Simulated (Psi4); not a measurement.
**IBr (iodine monobromide): B3LYP/def2-TZVP (core potential)**

Aim: the energy change on altering one bond length of IBr (iodine monobromide) at B3LYP/def2-TZVP (core potential), from 2 runs. 

The results are computed with Psi4 1.11.

29 further runs of the same task are left out: 28 that didn't finish, 1 set aside as unsound or not needed.

**Experimental background.**

NIST CCCBDB quotes, for the gas: dipole moment 0.74 D.

The runs below are set against these values where they give the same quantity.

**1. The system as given**

IBr has 2 atoms, charge 0, and is taken as a singlet. SMILES: `BrI`. The shape is that of a PBE0-D4/def2-TZVP optimisation.

Bond lengths: Br1–I2 2.464 Å.

**2. The energy at B3LYP/def2-TZVP (core potential)**

The input, calc.in:

```
memory 2.2 GB

molecule molecule1 {
  0 1
  Br     0.000000     0.000000    -0.002890
  I      0.000000     0.000000     2.460860
  symmetry c1
}

set basis def2-TZVP
set puream true
set e_convergence 1e-09
set d_convergence 1e-08
set scf_type pk
set dft_radial_points 99
set dft_spherical_points 590

e_tot, wfn = energy('b3lyp', return_wfn=True)
print_variables()
```

Run with:

```bash
$ psi4 -n 1 calc.in calc.out
```

calc.out:

```text
[...]
    !!!  WARNING: ECP capability is in beta. Please check occupations closely.  !!!
[...]
  Running in c1 symmetry.
[...]
  Nuclear repulsion =  187.937111856418085
[...]
  Multiplicity = 1
[...]
  Nalpha       = 30
  Nbeta        = 30
[...]
    Number of basis functions: 98
[...]
   @RKS iter   1: -2871.52455319714454   -3.34848e+00   1.64670e-02 DIIS/ADIIS
[...]
   @RKS iter  11: -2871.99405765346637    0.00000e+00   1.88607e-09 DIIS
[...]
    Orbital Energies [Eh]
    ---------------------
    Doubly Occupied:
       1A   -482.886410     2A    -62.533866     3A    -56.350828
       4A    -56.346145     5A    -56.346145     6A     -8.724342
       7A     -6.883417     8A     -6.556107     9A     -6.541476
      10A     -6.541476    11A     -4.911768    12A     -4.893943
      13A     -4.893943    14A     -2.670015    15A     -2.665938
      16A     -2.665938    17A     -2.654307    18A     -2.654305
      19A     -1.958909    20A     -1.953294    21A     -1.953294
      22A     -1.938183    23A     -1.938182    24A     -0.816893
      25A     -0.693538    26A     -0.405787    27A     -0.347513
      28A     -0.347513    29A     -0.271706    30A     -0.271706
[...]
  @RKS Final Energy: -2871.99405765346637
   => Energetics <=
    Nuclear Repulsion Energy =            187.9371118564180847
    One-Electron Energy =               -4474.4048854632010261
    Two-Electron Energy =                1505.9905515144105266
    DFT Exchange-Correlation Energy =     -91.5168355610935009
    Empirical Dispersion Energy =           0.0000000000000000
    VV10 Nonlocal Energy =                  0.0000000000000000
    Total Energy =                      -2871.9940576534663705
[...]
 Multipole Moments:
 ------------------------------------------------------------------------------------
     Multipole            Electronic (a.u.)      Nuclear  (a.u.)        Total (a.u.)
 ------------------------------------------------------------------------------------
 L = 1.  Multiply by 2.5417464519 to convert [e a0] to [Debye]
 Dipole X            :          0.0000000            0.0000000            0.0000000
 Dipole Y            :         -0.0000000            0.0000000           -0.0000000
 Dipole Z            :         56.1264001          -55.8431594            0.2832407
 Magnitude           :                                                    0.2832407
[...]
```

Wall time 8.7 s (1 thread of Intel Xeon Platinum 8259CL at 2.50GHz (Skylake/Cascade Lake), shared host); peak memory 0.66 GiB.

**3. The distorted shape: energy and gradient at B3LYP/def2-TZVP (core potential)**

The input, bri.json:

```json
{
  "schema_name": "qcschema_input",
  "schema_version": 1,
  "molecule": {
    "schema_name": "qcschema_molecule",
    "schema_version": 2,
    "symbols": ["Br", "I"],
    "geometry": [0.0, 0.0, -5.59234211, 0.0, 0.0, 4.65035143],
    "molecular_charge": 0,
    "molecular_multiplicity": 1,
    "fix_symmetry": "c1",
    "fix_com": true,
    "fix_orientation": true
  },
  "driver": "gradient",
  "model": {
    "method": "b3lyp",
    "basis": "def2-TZVP"
  },
  "keywords": {
    "puream": true,
    "e_convergence": 1e-09,
    "d_convergence": 1e-06,
    "scf_type": "pk",
    "dft_radial_points": 99,
    "dft_spherical_points": 590,
    "level_shift": 0.3,
    "level_shift_cutoff": 1e-09,
    "maxiter": 150,
    "scf_properties": ["WIBERG_LOWDIN_INDICES", "MAYER_INDICES", "LOWDIN_CHARGES"]
  }
}
```

Run with:

```bash
$ psi4 --qcschema bri.json -n 1 --memory 2200MB
```

stdout:

```text
[...]
    !!!  WARNING: ECP capability is in beta. Please check occupations closely.  !!!
[...]
  Running in c1 symmetry.
[...]
  Nuclear repulsion =   85.426748011441532
[...]
  Multiplicity = 1
[...]
  Nalpha       = 30
  Nbeta        = 30
[...]
    Number of basis functions: 98
[...]
   @RKS iter   1: -2871.01865103575710   -3.24848e+00   1.67138e-02 DIIS/ADIIS/SHIFT
[...]
   @RKS iter 134: -2871.87095040207760   -5.82077e-10   2.26949e-07 DIIS/SHIFT
[...]
    Orbital Energies [Eh]
    ---------------------
    Doubly Occupied:
       1A   -482.881059     2A    -62.528326     3A    -56.345705
       4A    -56.340454     5A    -56.340454     6A     -8.718074
       7A     -6.895723     8A     -6.551004     9A     -6.534634
      10A     -6.534634    11A     -4.924528    12A     -4.905831
      13A     -4.905831    14A     -2.664333    15A     -2.660039
      16A     -2.660039    17A     -2.647145    18A     -2.647145
      19A     -1.970616    20A     -1.965332    21A     -1.965332
      22A     -1.949658    23A     -1.949658    24A     -0.763082
      25A     -0.719465    26A     -0.306986    27A     -0.306986
      28A     -0.306933    29A     -0.305101    30A     -0.305101
[...]
  @RKS Final Energy: -2871.87095040207760
   => Energetics <=
    Nuclear Repulsion Energy =             85.4267480114415321
    One-Electron Energy =               -4269.4291301151133666
    Two-Electron Energy =                1403.5574351800376007
    DFT Exchange-Correlation Energy =     -91.4260034784426949
    Empirical Dispersion Energy =           0.0000000000000000
    VV10 Nonlocal Energy =                  0.0000000000000000
    Total Energy =                      -2871.8709504020771419
[...]
 Multipole Moments:
 ------------------------------------------------------------------------------------
     Multipole            Electronic (a.u.)      Nuclear  (a.u.)        Total (a.u.)
 ------------------------------------------------------------------------------------
 L = 1.  Multiply by 2.5417464519 to convert [e a0] to [Debye]
 Dipole X            :         -0.0000067            0.0000000           -0.0000067
 Dipole Y            :          0.0000005            0.0000000            0.0000005
 Dipole Z            :         80.2716404          -79.4731881            0.7984523
 Magnitude           :                                                    0.7984523
[...]
  -Total Gradient:
     Atom            X                  Y                   Z
    ------   -----------------  -----------------  -----------------
       1       -0.000000197177     0.000000013733    -0.004058077986
       2        0.000000197163    -0.000000013729     0.004061545604
[...]
```

The result, in JSON:

```text
{
 "driver": "gradient",
 "model": {
  "method": "b3lyp",
  "basis": "def2-TZVP"
 },
 "success": true,
 "return_result": [-1.9717662075638982e-07, 1.3732615444507647e-08, -0.0040580779862617235, 1.971628012426329e-07, -1.3729472340682225e-08, 0.0040615456040519905],
 "properties": {
  "calcinfo_nbasis": 98,
  "calcinfo_nmo": 98,
  "calcinfo_nalpha": 30,
  "calcinfo_nbeta": 30,
  "calcinfo_natom": 2,
  "nuclear_repulsion_energy": 85.42674801144153,
  "return_energy": -2871.8709504020776,
  "return_gradient": [-1.9717662075638982e-07, 1.3732615444507647e-08, -0.0040580779862617235, 1.971628012426329e-07, -1.3729472340682225e-08, 0.0040615456040519905],
  "scf_one_electron_energy": -4269.429130115113,
  "scf_two_electron_energy": 1403.5574351800376,
  "scf_xc_energy": -91.4260034784427,
  "scf_dipole_moment": [-6.726264001242386e-06, 5.331786168750523e-07, 0.7984523010642874],
  "scf_total_energy": -2871.8709504020776,
  "scf_total_gradient": [-1.9717662075638982e-07, 1.3732615444507647e-08, -0.0040580779862617235, 1.971628012426329e-07, -1.3729472340682225e-08, 0.0040615456040519905],
  "scf_iterations": 134
 }
}
```

Run time: 47 s. Hardware: 1 thread of Intel Xeon Platinum 8259CL at 2.50GHz (Skylake/Cascade Lake), shared host; peak memory 0.6 GiB.

**4. Results**

Level: B3LYP/def2-TZVP (core potential).

| quantity | value |
| --- | --- |
| first shape: total energy | -2871.99406 Eh |
| first shape: dipole moment | 0.72 D |
| first shape: HOMO energy | -7.39 eV |
| first shape: LUMO energy | -3.77 eV |
| first shape: HOMO–LUMO gap | 3.62 eV |
| distorted shape: total energy | -2871.87095 Eh |
| distorted shape: dipole moment | 2.03 D |
| distorted shape: HOMO energy | -8.30 eV |
| distorted shape: largest force on an atom | 0.209 eV/Å |
| energy change with the Br1–I2 bond stretched from 2.464 to 5.420 Å | 3.350 eV |

What this shows: One bond (distorted shape) is far stretched, which a spin-restricted single reference describes badly; a broken-symmetry solution may lie lower. With the Br1–I2 bond stretched from 2.464 to 5.420 Å the energy rises by 3.35 eV (323 kJ/mol). The first shape isn't relaxed at this level, so the change isn't measured from a minimum. A restricted reference can't describe the breaking bond well at this length. The measured dipole moment is 0.74 D (NIST CCCBDB); the computed value is 0.02 D (2.7 %) too low.
